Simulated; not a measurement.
# BN: energy landscapes, part 2 of 2

Aim: for BN, compute the harmonic modes and freeze in mode 4 at growing amplitude.

DFT r2SCAN, scalar-relativistic, plane waves, PAW. Earlier steps stand in the parts before.

## (12) x = -0.075 Å

The input, input.yaml:

```yaml
crystal:
  lattice:
    - [2.5539396017, 0.0, 0.0]
    - [-1.2769698009, 2.2117765748, 0.0]
    - [0.0, 0.0, 4.226855]
  atoms:
    - { symbol: B, position: [0.682526394, 0.365052788, 0.999724] }
    - { symbol: B, position: [0.317473606, 0.634947212, 0.499724] }
    - { symbol: "N", position: [0.6497119704, 0.2994239408, 0.625276] }
    - { symbol: "N", position: [0.3502880296, 0.7005760592, 0.125276] }
basis:
  ecutwfc: 500
kpoints:
  mp_grid: { grid: [12, 12, 6] }
hamiltonian:
  xc: r2scan
scf:
  occupations: { method: gaussian, width: 0.05 }
output:
  forces: true
  stress: true
  eigenvalues: true
```

The run is started by

```sh
dft run input.yaml --threads 2 --pin off --max-ram 5120MiB --backend cpu --events-out ev --progress --plain --runs-dir out
```

Standard output (excerpt; [...] marks lines left out):

```text
Warning: RAYON_NUM_THREADS=2 ignored (pool sized by the plan → 2); use --threads N
[...]
Pseudopotentials: kind: paw
Pseudopotential: B, paw, valence charge 3, recommended cutoff 500 eV (meta_gga), B.paw
Pseudopotential: N, paw, valence charge 5, recommended cutoff 500 eV (meta_gga), N.paw
Functional definition: r2SCAN
[...]
Crystal: 4 atoms, lattice volume = 23.876 Å³
Basis set: ecut = 500 eV, 591 PW (Γ), exchange–correlation on 80×80×128 points (64 copies of the dense FFT grid, shifted against one another)
Bands: 12, of which v1, the nominal top of the filled ones, is band 8 counted from 1 (7 counted from 0)
Symmetry: 4 space group operations
Space group: Cmc21 (ITA 36), of the structure as read, at distance tolerance 2.9e-5 Å
k-points: 172 of 864 (time reversal used)
[...]
SCF iter   1: F=—  HF=-1087.631681 eV  |F-HF|=—  |Δ(HF+E_count)|=         —  Δρ=1.02e-2  dr2=1.65e-2  dr2_τ=6.23e-1  ethr=1.77e-3  ⟨swp⟩=6.2  Hψ=12497  notcnv=0
[...]
SCF iter   6: F=-1087.816793 eV  HF=-1087.816793 eV  |F-HF|=2.30e-10  |Δ(HF+E_count)|=   2.88e-8  Δρ=7.30e-6  dr2=5.08e-9  dr2_τ=7.12e-10  ethr=6.25e-10  ⟨swp⟩=5.0  Hψ=9339  notcnv=0
[...]
SCF converged after 6 iterations
Free energy (F): -1087.816793 eV
[...]
E sigma→0 (E₀):  -1087.816793 eV
Fermi energy:    13.860800 eV
[...]
--- Forces (eV/Å), atoms counted from 1 ---
  atom   1  B      0.00000000    -0.62801912     0.03675612
  atom   2  B     -0.00000000     0.62801912     0.03675612
  atom   3  N     -0.00000000     0.94892069    -0.03677536
  atom   4  N      0.00000000    -0.94892069    -0.03677536
[...]
--- Stress (GPa, compression-positive) ---
       -6.936561      -0.000000       0.000000
       -0.000000      -3.127049       0.000000
       -0.000000       0.000000      -4.551217
  P = ⅓ Tr σ = -4.8716 GPa (-48.716 kbar)
--- Band table (eV; the first three rows and the last of 172) ---
  k-point 0: bands = ["-10.3385", "-6.1587", "-0.1857", "8.7813", "8.9522", "10.8007", "10.8739", "11.0346", "19.7305", "20.2074", "20.3416", "21.2735"]
[...]
```

It took 1.5 s on 2 threads of AMD EPYC 9R45 (Zen 5), shared host; peak memory 0.47 GiB.

## (13) Point x = 0.263 Å

The input, input.yaml:

```yaml
crystal:
  lattice:
    - [2.5539396017, 0.0, 0.0]
    - [-1.2769698009, 2.2117765748, 0.0]
    - [0.0, 0.0, 4.226855]
  atoms:
    - { symbol: B, position: [0.6111576209, 0.2223152419, 0.999724] }
    - { symbol: B, position: [0.3888423791, 0.7776847581, 0.499724] }
    - { symbol: "N", position: [0.7260081035, 0.4520162071, 0.625276] }
    - { symbol: "N", position: [0.2739918965, 0.5479837929, 0.125276] }
basis:
  ecutwfc: 500
kpoints:
  mp_grid: { grid: [12, 12, 6] }
hamiltonian:
  xc: r2scan
scf:
  occupations: { method: gaussian, width: 0.05 }
output:
  forces: true
  stress: true
  eigenvalues: true
```

The run is started by

```sh
dft run input.yaml --threads 2 --pin off --max-ram 5120MiB --backend cpu --events-out ev --progress --plain --runs-dir out
```

Standard output (excerpt; [...] marks lines left out):

```text
Warning: RAYON_NUM_THREADS=2 ignored (pool sized by the plan → 2); use --threads N
[...]
[... 4 set-up lines as earlier in the session ...]
[...]
Crystal: 4 atoms, lattice volume = 23.876 Å³
Basis set: ecut = 500 eV, 591 PW (Γ), exchange–correlation on 80×80×128 points (64 copies of the dense FFT grid, shifted against one another)
Bands: 12, of which v1, the nominal top of the filled ones, is band 8 counted from 1 (7 counted from 0)
[... 2 set-up lines as earlier in the session ...]
k-points: 172 of 864 (time reversal used)
[...]
the search or the solves at the SCF's close seem to have found levels that the self-consistency loop had missed (the run counts 2). By its estimate they hold under 1e-12 electrons; where the run keeps them, the occupations were computed again with them
[...]
SCF converged after 7 iterations
Free energy (F): -1086.568830 eV
[...]
E sigma→0 (E₀):  -1086.568830 eV
Fermi energy:    13.328905 eV
[...]
--- Forces (eV/Å), atoms counted from 1 ---
  atom   1  B     -0.00000000     2.29572494     0.41243446
  atom   2  B      0.00000000    -2.29572494     0.41243446
  atom   3  N      0.00000000    -2.80880904    -0.41246596
  atom   4  N     -0.00000000     2.80880904    -0.41246596
[...]
--- Stress (GPa, compression-positive) ---
        9.999082       0.000000      -0.000000
        0.000000     -32.479234       0.000000
        0.000000       0.000000       6.199041
  P = ⅓ Tr σ = -5.4270 GPa (-54.270 kbar)
--- Band table (eV; the first three rows and the last of 172) ---
  k-point 0: bands = ["-10.2528", "-6.0391", "0.0777", "8.8392", "9.6856", "10.1191", "11.1253", "11.4876", "19.5704", "19.6739", "19.6994", "20.2224"]
[...]
```

Run time: 2 s. Hardware: 2 threads of AMD EPYC 9R45 (Zen 5), shared host; peak memory 0.48 GiB.

## (14) Results of the scan

All points in order; energies are free energies above the reference cell:

```
 x (Å)  ΔE (meV/cell)  force along the mode (eV/Å)  pressure (GPa)  gap on the mesh (eV)
-0.300         1859.8                       12.307            -3.8                  3.96
-0.225         1045.7                        9.346            -4.9                  4.82
-0.150          462.4                        6.201            -5.1                  5.47
-0.075          115.0                        3.073            -4.9                  5.65
 0.000            0.0                        0.000            -4.7                  5.76
 0.075          114.4                       -3.047            -4.9                  5.57
 0.150          455.5                       -6.029            -5.2                  5.24
 0.225         1012.4                       -8.753            -5.5                  4.39
 0.263         1362.9                       -9.912            -5.4                  3.68
 0.300         1753.3                      -10.869            -5.3                  2.95
```

## (15) Outcome

The summary covers parts 1 to 2.

```
                                                               quantity                   value
                                                                  modes  12 from 0 to 1137 cm⁻¹
                   harmonic wavenumber of the mode (freezing in a mode)                486 cm⁻¹
the same from the force at an amplitude of 0.075 Å (freezing in a mode)                486 cm⁻¹
```

What this shows: Normal modes: no mode of this cell is imaginary beyond 10 cm⁻¹; other wave vectors were not probed. Freezing in a mode: the force at the smallest amplitude gives 486 cm⁻¹ against 486 cm⁻¹ from the phonon run, so the curve is close to a parabola there. The undisturbed cell stays the lowest of the sampled points. The gap on the mesh stays between 2.95 and 5.76 eV.
